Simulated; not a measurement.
**NbTe2: lattice vibrations and screening**

Aim: for NbTe2, find the equilibrium cell, tighten the relaxation for response calculations and compute the phonons at Γ and, if it has a gap, its response to an electric field.

Computed with an electronic-structure code (DFT LDA, scalar-relativistic, plane waves, PAW, unless a step's input says otherwise).

## (1) Starting point

Symmetry: C2/m, No. 12, monoclinic system. The conventional cell has a = 14.736 Å, b = 3.642 Å, c = 9.375 Å, α = 90.00°, β = 110.41°, γ = 90.00°. Nb (site symmetry m) has 6 Te at 2.69 to 2.90 Å as nearest neighbours. Nb (site symmetry 2/m) is surrounded by 6 Te at 2.84 to 2.88 Å. Around Te (site symmetry m) lie 3 Nb at 2.83 to 2.90 Å. Around Te (site symmetry m) lie 3 Nb at 2.76 to 2.88 Å. Te (site symmetry m) is surrounded by 3 Nb at 2.69 to 2.84 Å.

Structure file:

```cif
data_structure
_symmetry_space_group_name_H-M 'P 1'
_symmetry_Int_Tables_number 1
_cell_length_a 7.5899
_cell_length_b 7.5899
_cell_length_c 9.3750
_cell_angle_alpha 109.792
_cell_angle_beta 109.792
_cell_angle_gamma 27.764
_cell_volume 235.78
loop_
_atom_site_label
_atom_site_type_symbol
_atom_site_fract_x
_atom_site_fract_y
_atom_site_fract_z
_atom_site_occupancy
Nb1 Nb 0.36030 0.36030 0.70880 1
Nb2 Nb 0.63970 0.63970 0.29120 1
Nb3 Nb 0.00000 0.00000 0.00000 1
Te1 Te 0.70300 0.70300 0.62080 1
Te2 Te 0.29700 0.29700 0.37920 1
Te3 Te 0.00390 0.00390 0.30980 1
Te4 Te 0.99610 0.99610 0.69020 1
Te5 Te 0.35030 0.35030 0.99040 1
Te6 Te 0.64970 0.64970 0.00960 1
```

Source of the structure: the Crystallography Open Database.

## (2) Probe: one point at the start

input.yaml reads:

```yaml
crystal:
  lattice:
    - [7.3682140811, -1.821, 0.0]
    - [7.3682140811, 1.821, 0.0]
    - [-3.2700039803, 0.0, 8.7862221102]
  atoms:
    - { symbol: Nb, position: [0.3603, 0.3603, 0.7088] }
    - { symbol: Nb, position: [0.6397, 0.6397, 0.2912] }
    - { symbol: Nb, position: [0.0, 0.0, 0.0] }
    - { symbol: Te, position: [0.703, 0.703, 0.6208] }
    - { symbol: Te, position: [0.297, 0.297, 0.3792] }
    - { symbol: Te, position: [0.0039, 0.0039, 0.3098] }
    - { symbol: Te, position: [0.9961, 0.9961, 0.6902] }
    - { symbol: Te, position: [0.3503, 0.3503, 0.9904] }
    - { symbol: Te, position: [0.6497, 0.6497, 0.0096] }
basis:
  ecutwfc: 420
kpoints:
  mp_grid: { grid: [6, 6, 2] }
hamiltonian:
  xc: lda
scf:
  occupations: { method: gaussian, width: 0.1 }
output:
  forces: true
  stress: true
  eigenvalues: true
```

On the command line:

```console
$ dft run input.yaml --threads 2 --pin off --max-ram 6144MiB --backend cpu --events-out ev --progress --plain --runs-dir out
```

The program printed (excerpt; [...] marks lines left out):

```text
Warning: RAYON_NUM_THREADS=2 ignored (pool sized by the plan → 2); use --threads N
[...]
Pseudopotentials: kind: paw
Pseudopotential: Nb, paw, valence charge 13, recommended cutoff 420 eV (normal), Nb.paw
Pseudopotential: Te, paw, valence charge 16, recommended cutoff 420 eV (normal), Te.paw
Functional definition: SPW92
[...]
Crystal: 9 atoms, lattice volume = 235.779 Å³
Basis set: ecut = 420 eV, 4611 PW (Γ), FFT grids on a1−a2, a2, a3
Bands: 81, of which v1, the nominal top of the filled ones, is band 68 counted from 1 (67 counted from 0)
Symmetry: 4 space group operations
Space group: C2/m (ITA 12), of the structure as read, at distance tolerance 6.2e-5 Å
k-points: 26 of 72
[...]
SCF iter   1: F=—  HF=-54295.272114 eV  |F-HF|=—  |Δ(HF+E_count)|=         —  Δρ=6.37e-3  dr2=5.57e-2  ethr=1.77e-3  ⟨swp⟩=6.5  Hψ=8438  notcnv=0
[...]
SCF iter   7: F=-54295.256235 eV  HF=-54295.256235 eV  |F-HF|=6.51e-8  |Δ(HF+E_count)|=   1.03e-7  Δρ=3.11e-6  dr2=8.71e-8  ethr=7.41e-11  ⟨swp⟩=9.0  Hψ=9329  notcnv=0
[...]
SCF converged after 7 iterations
Free energy (F): -54295.256235 eV
[...]
E sigma→0 (E₀):  -54295.243933 eV
Entropy (-TS):   -0.024606 eV (-2.734 meV/atom)
Fermi energy:    11.596107 eV
[...]
--- Forces (eV/Å), atoms counted from 1 ---
  atom   1  Nb     0.21656556     0.00000000     0.30253942
  atom   2  Nb    -0.21656556     0.00000000    -0.30253942
  atom   3  Nb     0.00000000     0.00000000     0.00000000
  atom   4  Te     0.20107789     0.00000000    -0.12901516
  atom   5  Te    -0.20107789     0.00000000     0.12901516
  atom   6  Te     0.39890410     0.00000000    -0.18174805
  atom   7  Te    -0.39890410     0.00000000     0.18174805
  atom   8  Te     0.39722911     0.00000000    -0.21684752
[...]
--- Stress (GPa, compression-positive) ---
       -4.180802       0.000000       0.305238
        0.000000      -3.811001       0.000000
        0.305238       0.000000      -3.866356
  P = ⅓ Tr σ = -3.9527 GPa (-39.527 kbar)
--- Band table (eV; the first three rows and the last of 26) ---
[...]
```

It took 14 s on 2 threads of Intel Xeon Platinum 8488C (Sapphire Rapids), shared host; peak memory 0.78 GiB.

Read-out: pressure -4.0 GPa, largest force 0.45 eV/Å, gap on this mesh none (metal). The gap decides the next run's mesh: 10×10×4 points.

## (3) Relaxing cell and atoms

Edit input.yaml of step 2 so:

```diff
@@ -18,3 +18,3 @@
 kpoints:
-  mp_grid: { grid: [6, 6, 2] }
+  mp_grid: { grid: [10, 10, 4] }
 hamiltonian:
@@ -27 +27,10 @@
   eigenvalues: true
+  write_density: true
+  write_potential: true
+  elf: true
+  volumetric_format: npy
+relax:
+  adjacent_minimum: "off"
+  f_tol: 0.005
+  max_steps: 80
+  cell: { stress_tol: 0.05 }
```

On the command line:

```console
$ dft run input.yaml --threads 2 --pin off --max-ram 6144MiB --backend cpu --events-out ev --progress --plain --runs-dir out
```

The program printed:

```text
Warning: RAYON_NUM_THREADS=2 ignored (pool sized by the plan → 2); use --threads N
basis.fft_grid_basis auto: the FFT boxes are laid along the combinations [[1, -1, 0], [0, 1, 0], [0, 0, 1]] of the cell's own vectors, 3.642, 7.590 and 9.375 Å long. The dense box has 25×54×64 points. Along the cell's own vectors, as sized, it would have 54×54×64, 2.16 times as many. Of the 4 symmetry operations that the crystal satisfies within crystal.symmetry.tolerance (time reversal apart; of a slab, those that keep its plane) the dense box along the cell's own vectors carries 4, and the one as laid loses 2 of those. basis.fft_grid_basis: typed keeps the cell's own vectors: state it where this run's energies or levels are differenced outside the engine with another run's, or held beside a run that keeps those vectors. Those combinations have planes normal to reciprocal vector 3, as the cell's own vectors have. Each planar average written beside output.write_density, output.write_potential has a row for each plane of the box: 64. The volumetric files lie along those combinations, not along the cell's own vectors: a cube or XSF file states them, and fields.json those of NumPy files.
Engine: dft, x86_64-unknown-linux-gnu
Pseudopotentials: kind: paw
Pseudopotential: Nb, paw, valence charge 13, recommended cutoff 420 eV (normal), Nb.paw
Pseudopotential: Te, paw, valence charge 16, recommended cutoff 420 eV (normal), Te.paw
Functional definition: SPW92
  exchange = slater_x
  correlation = pw_c
Crystal: 9 atoms, lattice volume = 235.779 Å³
Basis set: ecut = 420 eV, 4611 PW (Γ), FFT grids on a1−a2, a2, a3
Bands: 81, of which v1, the nominal top of the filled ones, is band 68 counted from 1 (67 counted from 0)
Symmetry: 4 space group operations
Space group: C2/m (ITA 12), of the structure as read, at distance tolerance 6.2e-5 Å
k-points: 117 of 400
Non-local potential: Nb, projectors of the file, l = 0: 3, l = 1: 2, l = 2: 2, l = 3: 1
Non-local potential: Te, projectors of the file, l = 0: 2, l = 1: 2, l = 2: 2, l = 3: 2
PAW form: soft (Blöchl's): semilocal exchange-correlation on the pseudo side does not see the compensation charge
PAW frozen core: Nb, regenerated for the run's functional, and the local potential with it (the file was generated under x = pbe(κ = 0.804, μ = 0.2195149727645171), c = pbe(β = 0.06672455060314922))
PAW frozen core: Te, regenerated for the run's functional, and the local potential with it (the file was generated under x = pbe(κ = 0.804, μ = 0.2195149727645171), c = pbe(β = 0.06672455060314922))
PAW one-centre angular grid: Nb, 590 points (default); XC on 64 Gauss nodes
PAW one-centre angular grid: Te, 590 points (default); XC on 64 Gauss nodes
Initial density: superposition of atomic densities (neutral atoms: chi_scale 0, normalization atom), corrected by the library's trained network
Initial wavefunctions: pseudopotential atomic-orbital guess
Functional: x = slater, c = lda
SCF iter   1: F=—  HF=-54295.261537 eV  |F-HF|=—  |Δ(HF+E_count)|=         —  Δρ=6.35e-3  dr2=5.17e-2  ethr=1.77e-3  ⟨swp⟩=6.6  Hψ=37579  notcnv=0
preconditioner: auto → LDOS  [metal: Δε(μ)=0.008 eV  Ē_g=6.876 eV  σ=0.100 eV  W_gap=0.05  n_scr=64 (ndim 8)  ℏωp=17.3 eV  f_vac=0.011  D(μ)=3.64/eV (n_scr^D=12)  β→1.0]
SCF iter   2: F=—  HF=-54295.252067 eV  |F-HF|=—  |Δ(HF+E_count)|=   9.47e-3  Δρ=2.19e-3  dr2=1.82e-2  ethr=3.83e-5  ⟨swp⟩=2.0  Hψ=19070  notcnv=0  defer=48
preconditioner: auto → Kerker (q_TF=auto, 2.486 Å⁻¹)  [metal: Δε(μ)=0.009 eV  Ē_g=6.872 eV  σ=0.100 eV  W_gap=0.05  n_scr=64 (ndim 8)  ℏωp=17.3 eV  f_vac=0.009  D(μ)=3.69/eV (n_scr^D=12)  β→0.5]
SCF iter   3: F=—  HF=-54295.246313 eV  |F-HF|=—  |Δ(HF+E_count)|=   5.75e-3  Δρ=8.11e-4  dr2=1.62e-3  ethr=1.35e-5  ⟨swp⟩=2.3  Hψ=14312  notcnv=0  defer=48
SCF iter   4: F=—  HF=-54295.246202 eV  |F-HF|=—  |Δ(HF+E_count)|=   1.11e-4  Δρ=2.93e-4  dr2=3.11e-4  ethr=1.20e-6  ⟨swp⟩=1.5  Hψ=9045  notcnv=0  defer=48
SCF iter   5: F=—  HF=-54295.246167 eV  |F-HF|=—  |Δ(HF+E_count)|=   3.42e-5  Δρ=7.16e-5  dr2=2.23e-5  ethr=2.31e-7  ⟨swp⟩=2.0  Hψ=10810  notcnv=0  defer=48
SCF iter   6: F=—  HF=-54295.246233 eV  |F-HF|=—  |Δ(HF+E_count)|=   6.59e-5  Δρ=1.48e-5  dr2=1.26e-6  ethr=1.65e-8  ⟨swp⟩=2.0  Hψ=11962  notcnv=0  defer=46
SCF iter   7: F=—  HF=-54295.246233 eV  |F-HF|=—  |Δ(HF+E_count)|=   2.27e-7  Δρ=4.99e-6  dr2=1.82e-7  ethr=9.35e-10  ⟨swp⟩=2.6  Hψ=14873  notcnv=0  defer=46
SCF iter   8: F=-54295.246233 eV  HF=-54295.246233 eV  |F-HF|=1.86e-8  |Δ(HF+E_count)|=   3.56e-8  Δρ=1.72e-6  dr2=2.79e-8  ethr=7.41e-11  ⟨swp⟩=14.1  Hψ=66360  notcnv=0
SCF 1 converged in 8 iterations: F = -54295.246233 eV  dr2 = 2.79e-8
relax step   1: F+E_penalty+E_count = -54295.24623303 eV  Δ(F+E_penalty+E_count) = +0.000e0 eV  max|allowed force component| = 4.025e-1 eV/Å  Δτ_max = 0.0000 Å  P = -3.979 GPa  Ω = 235.779 Å³  (8 SCF iters, dr2 threshold 1.00e-7 eV, accepted)
[... from here on, the SCF cycles and remarks between the steps are left out ...]
relax step   2: F+E_penalty+E_count = -54294.94929841 eV  Δ(F+E_penalty+E_count) = +2.969e-1 eV  max|allowed force component| = 9.111e-1 eV/Å  Δτ_max = 0.1182 Å  P = +8.064 GPa  Ω = 205.516 Å³  energy of the carried Pulay correction = +6.888e-3 eV  (8 SCF iters, dr2 threshold 9.00e-7 eV, rejected (line search))
relax step   3: F+E_penalty+E_count = -54295.40410604 eV  Δ(F+E_penalty+E_count) = -1.579e-1 eV  max|allowed force component| = 6.976e-2 eV/Å  Δτ_max = 0.0370 Å  P = -0.691 GPa  Ω = 224.641 Å³  energy of the carried Pulay correction = +2.429e-3 eV  (13 SCF iters, accepted)
relax step   4: F+E_penalty+E_count = -54295.39854314 eV  Δ(F+E_penalty+E_count) = +5.563e-3 eV  max|allowed force component| = 1.085e-1 eV/Å  Δτ_max = 0.0459 Å  P = -0.500 GPa  Ω = 223.921 Å³  energy of the carried Pulay correction = +2.590e-3 eV  (7 SCF iters, dr2 threshold 9.00e-7 eV, rejected (line search))
relax step   5: F+E_penalty+E_count = -54295.41023424 eV  Δ(F+E_penalty+E_count) = -6.128e-3 eV  max|allowed force component| = 1.266e-2 eV/Å  Δτ_max = 0.0135 Å  P = +0.013 GPa  Ω = 222.580 Å³  energy of the carried Pulay correction = +2.892e-3 eV  (11 SCF iters, accepted)
relax step   6: F+E_penalty+E_count = -54295.41052298 eV  Δ(F+E_penalty+E_count) = -2.887e-4 eV  max|allowed force component| = 3.697e-3 eV/Å  Δτ_max = 0.0059 Å  P = +0.011 GPa  Ω = 222.397 Å³  energy of the carried Pulay correction = +2.933e-3 eV  (7 SCF iters, dr2 threshold 1.67e-8 eV, accepted)
relax step   7: F+E_penalty+E_count = -54295.40766747 eV  Δ(F+E_penalty+E_count) = +2.856e-3 eV  max|allowed force component| = 3.778e-3 eV/Å  Δτ_max = 0.0000 Å  P = +0.008 GPa  Ω = 222.397 Å³  stress off target by 1.27e-2 GPa  SCF on the basis re-selected at this cell (its energy is not comparable with the rows above)  (6 SCF iters)
basis re-selected at this cell: Δ(F+E_penalty+E_count) = +2.856e-3 eV, ΔP = -0.003 GPa vs the last step (what re-selecting the basis moved, of the pressure what is left beyond the Pulay correction that the steps carried, after the strain that the cell walked since its last selection, with what the two solves' SCF thresholds leave and, on support functions, any second-order correction that the steps lacked; it is no measure of the basis error at this ecutwfc). The dense FFT grid was sized anew with the basis: this SCF ran on 24×50×64 points, the steps before it on 25×54×64, so part of this shift can come from that change (see relax.cell in the input reference). This SCF's stress stands 1.27e-2 GPa from its target on what of the cell is left free (relax.cell.stress_tol is 5.00e-2 GPa) and its largest allowed force component is 3.78e-3 eV/Å (relax.f_tol is 5.00e-3 eV/Å): within both
SCF converged after 6 iterations
Free energy (F): -54295.407667 eV
Harris-Foulkes:  -54295.407667 eV  (|F-HF|=2.91e-11)
Internal energy: -54295.390676 eV  (E = F + TS)
E sigma→0 (E₀):  -54295.399172 eV
Entropy (-TS):   -0.016991 eV (-1.888 meV/atom)
Fermi energy:    12.664931 eV
--- Per-component energies (eV) ---
  E_band       = -1622.614319
  E_kinetic    = 2284.136910
  E_local      = -9305.124486  (includes V_loc(G=0)·N_el)
  E_nonlocal   = -1452.810963
  E_hartree    = 5378.143491
  E_xc         = -1271.457057
  E_vxc        = -1273.792599  (∫ρ·V_xc dr)
  E_paw        = -35958.216600  (= ΣΔE_a)
  E_vpaw       = -2631.309122  (= ΣTr[D̂ρ^β])
  E_aug_tail   = -0.001155  (compensation charges beyond the density's cutoff)
  E_ewald      = -13975.409866
  E_core_change = 5.349050  (= ΣΔE_core)
  E_smearing   = -0.016991  (= −TS)
  E_closure    = 0.000000  (closes the sum)
  Σ components = -54295.407667   (vs F -54295.407667, Δ=0.00e0)
--- Forces (eV/Å), atoms counted from 1 ---
  atom   1  Nb     0.00176511     0.00000000    -0.00097499
  atom   2  Nb    -0.00176511    -0.00000000     0.00097499
  atom   3  Nb     0.00000000     0.00000000     0.00000000
  atom   4  Te     0.00152758    -0.00000000    -0.00358081
  atom   5  Te    -0.00152758     0.00000000     0.00358081
  atom   6  Te    -0.00315799    -0.00000000    -0.00116404
  atom   7  Te     0.00315799     0.00000000     0.00116404
  atom   8  Te    -0.00377824    -0.00000000     0.00376656
  atom   9  Te     0.00377824     0.00000000    -0.00376656
  max |Σ_I F_I| component: 8.67e-19 eV/Å
--- Stress (GPa, compression-positive) ---
        0.011544      -0.000000      -0.002951
       -0.000000       0.007577       0.000000
       -0.002951       0.000000       0.005099
  P = ⅓ Tr σ = 0.0081 GPa (0.081 kbar)
--- Band table (eV; the first three rows and the last of 117) ---
  k-point 0: bands = ["-42.2217", "-42.1999", "-42.1870", "-24.1124", "-24.1012", "-24.0994", "-24.0959", "-24.0540", "-24.0529", "-24.0431", "-24.0384", "-24.0378", "-24.0378", "-24.0378", "-24.0358", "-24.0152", "-24.0136", "-24.0022", "-24.0002", "-23.9975", "-23.9969", "-23.9744", "-23.9735", "-23.9679", "-23.9665", "-23.9640", "-23.9582", "-23.9397", "-23.9349", "-23.9247", "-23.9204", "-23.9142", "-23.9076", "-18.5085", "-18.4077", "-18.4067", "-18.3978", "-18.3460", "-18.3335", "-18.3115", "-18.3077", "-18.1710", "-0.5388", "0.6246", "0.8801", "1.3467", "1.4732", "1.8958", "6.5923", "7.5938", "7.7071", "7.9359", "8.4583", "9.0410", "10.0825", "10.2105", "10.5590", "10.6627", "10.9928", "11.3309", "11.5038", "11.5121", "11.9685", "12.0114", "12.1348", "12.3163", "12.5959", "12.8944", "13.4550", "13.4894", "13.5705", "14.5032", "14.5849", "14.7892", "15.3020", "15.3247", "15.6285", "15.7513", "16.0207", "16.2272", "16.5571"]
[... 3 lines left out ...]
--- Relaxed structure (6 steps of the walk, 4 accepted, 1 SCFs on fresh bases) ---
  F+E_penalty+E_count = -54295.40766747 eV   max|allowed force component| = 3.778e-3 eV/Å   (the final SCF, on the basis selected at the relaxed cell)
  cell:  # Å, volume = 222.3972 Å³
    - [7.167083097084653, -1.7923832417042262, 0.023959060084711062]
    - [7.167083097084653, 1.7923832417042262, 0.023959060084711062]
    - [-3.1521723412906564, 0.0, 8.64563712827998]
  atoms:
    - { symbol: Nb, position: [0.36312979696722547, 0.36312979696722547, 0.7119113228257661] }
    - { symbol: Nb, position: [0.6368702030327748, 0.6368702030327748, 0.28808867717423403] }
    - { symbol: Nb, position: [-1.50586402704959e-20, -1.50586402704959e-20, -3.83904866415183e-20] }
    - { symbol: Te, position: [0.7023794196997605, 0.7023794196997605, 0.6189581641006606] }
    - { symbol: Te, position: [0.2976205803002397, 0.2976205803002397, 0.38104183589933954] }
    - { symbol: Te, position: [5.0747071235784924e-5, 5.0747071235784924e-5, 0.30958719684080666] }
    - { symbol: Te, position: [0.9999492529287645, 0.9999492529287645, 0.6904128031591936] }
    - { symbol: Te, position: [0.34855844783030837, 0.34855844783030837, 0.9914940122150332] }
    - { symbol: Te, position: [0.6514415521696918, 0.6514415521696918, 0.008505987784966876] }
```

Run time: 8.6 min. Hardware: 2 threads of Intel Xeon Platinum 8488C (Sapphire Rapids), shared host; peak memory 1.6 GiB.

Relaxation path:

| step | energy from step 1 (eV/cell) | largest force component (eV/Å) | pressure (GPa) | volume (Å³) |
| --- | --- | --- | --- | --- |
| 1 | 0.0000 | 0.4025 | -3.98 | 235.78 |
| 2 | 0.2969 | 0.9111 | 8.06 | 205.52 |
| 3 | -0.1579 | 0.0698 | -0.69 | 224.64 |
| 4 | -0.1523 | 0.1085 | -0.50 | 223.92 |
| 5 | -0.1640 | 0.0127 | 0.01 | 222.58 |
| 6 | -0.1643 | 0.0037 | 0.01 | 222.40 |
| 7 | -0.1614 | 0.0038 | 0.01 | 222.40 |

Step 1 is the start. Step 7 repeats the geometry before it on a plane-wave basis chosen anew for that cell, so its energy need not be comparable with the rows above. Steps 2, 4 were tried and not accepted.

Lengths and angles in the start's conventional setting:

|  | before | after | change |
| --- | --- | --- | --- |
| a (Å) | 14.736 | 14.334 | -2.7 % |
| b (Å) | 3.642 | 3.585 | -1.6 % |
| c (Å) | 9.375 | 9.202 | -1.8 % |
| β (°) | 110.41 | 109.84 | -0.5 % |
| volume (Å³/atom) | 26.20 | 24.71 | -5.7 % |
| shortest distance (Å) | 2.695 | 2.651 | -1.6 % |
| space group (0.01 Å) | C2/m | C2/m | same |

The run keeps the 4 symmetry operations of the start, so it could not have lowered the symmetry.

Axes a, b and c in the maps are those of this run's conventional cell (a, b, c = 14.334, 3.585, 9.202 Å).

Density in a lattice plane of the grid's cell (edges 14.33 and 9.20 Å, at 0.000 of the third edge), which holds Nb and Te.

Values in e/Å³, 8 rows by 12 columns:
```
 0.43  0.14  0.04  0.16  0.71  0.25  0.11  0.26  0.25  0.05  0.08  0.19
 5.46  0.40  0.03  0.11  3.07  2.08  0.13  0.05  0.17  0.37  0.13  0.26
 4.19  0.15  0.09  0.18  1.90  0.23  0.09  0.09  5.37  2.64  0.13  0.43
 0.12  0.07  0.06  0.19  0.63  0.09  0.02  0.09  0.63  0.19  0.06  0.07
 4.19  0.43  0.13  2.64  5.37  0.09  0.09  0.23  1.90  0.18  0.09  0.15
 5.46  0.26  0.13  0.37  0.17  0.05  0.13  2.08  3.07  0.11  0.03  0.40
 0.43  0.19  0.08  0.05  0.25  0.26  0.11  0.25  0.71  0.16  0.04  0.14
 4.24  0.30  0.11  0.18 13.63  0.67  0.14  0.67 13.63  0.18  0.11  0.30
```
Columns run along the first of these edges and rows up along the second, over one cell in 12 and 8 even steps from the bottom left corner. Atoms in the plane (fractional): Nb at (0.36, 0.71), Nb at (0.64, 0.29), Nb at (0.00, 0.00), Te at (0.70, 0.62), Te at (0.30, 0.38), Te at (0.00, 0.31), Te at (1.00, 0.69), Te at (0.35, 0.99), Te at (0.65, 0.01).

ELF in the same plane.

Values, 8 rows by 12 columns:
```
0.22 0.28 0.03 0.55 0.58 0.27 0.21 0.50 0.69 0.04 0.11 0.17
0.17 0.62 0.03 0.18 0.74 0.69 0.21 0.04 0.59 0.55 0.30 0.51
0.27 0.54 0.12 0.26 0.64 0.14 0.16 0.22 0.18 0.29 0.30 0.55
0.18 0.13 0.05 0.35 0.62 0.25 0.01 0.25 0.62 0.35 0.05 0.13
0.27 0.55 0.30 0.29 0.18 0.22 0.16 0.14 0.64 0.26 0.12 0.54
0.17 0.51 0.30 0.55 0.59 0.04 0.21 0.69 0.74 0.18 0.03 0.62
0.22 0.17 0.11 0.04 0.69 0.50 0.21 0.27 0.58 0.55 0.03 0.28
0.05 0.15 0.14 0.51 0.01 0.45 0.27 0.45 0.01 0.51 0.14 0.15
```
Columns run along the first of these edges and rows up along the second, over one cell in 12 and 8 even steps from the bottom left corner. Atoms in the plane (fractional): Nb at (0.36, 0.71), Nb at (0.64, 0.29), Nb at (0.00, 0.00), Te at (0.70, 0.62), Te at (0.30, 0.38), Te at (0.00, 0.31), Te at (1.00, 0.69), Te at (0.35, 0.99), Te at (0.65, 0.01).

Both are smooth fields of the valence electrons: close to the nuclei they are not physical.

The highest ELF values outside the cores: 0.72 beside Te, off the lines to its neighbours, 1.3 Å from Te; 0.71 on the Te–Nb line, 1.2 Å from Te.

(Part 1 of 2 ends here.)
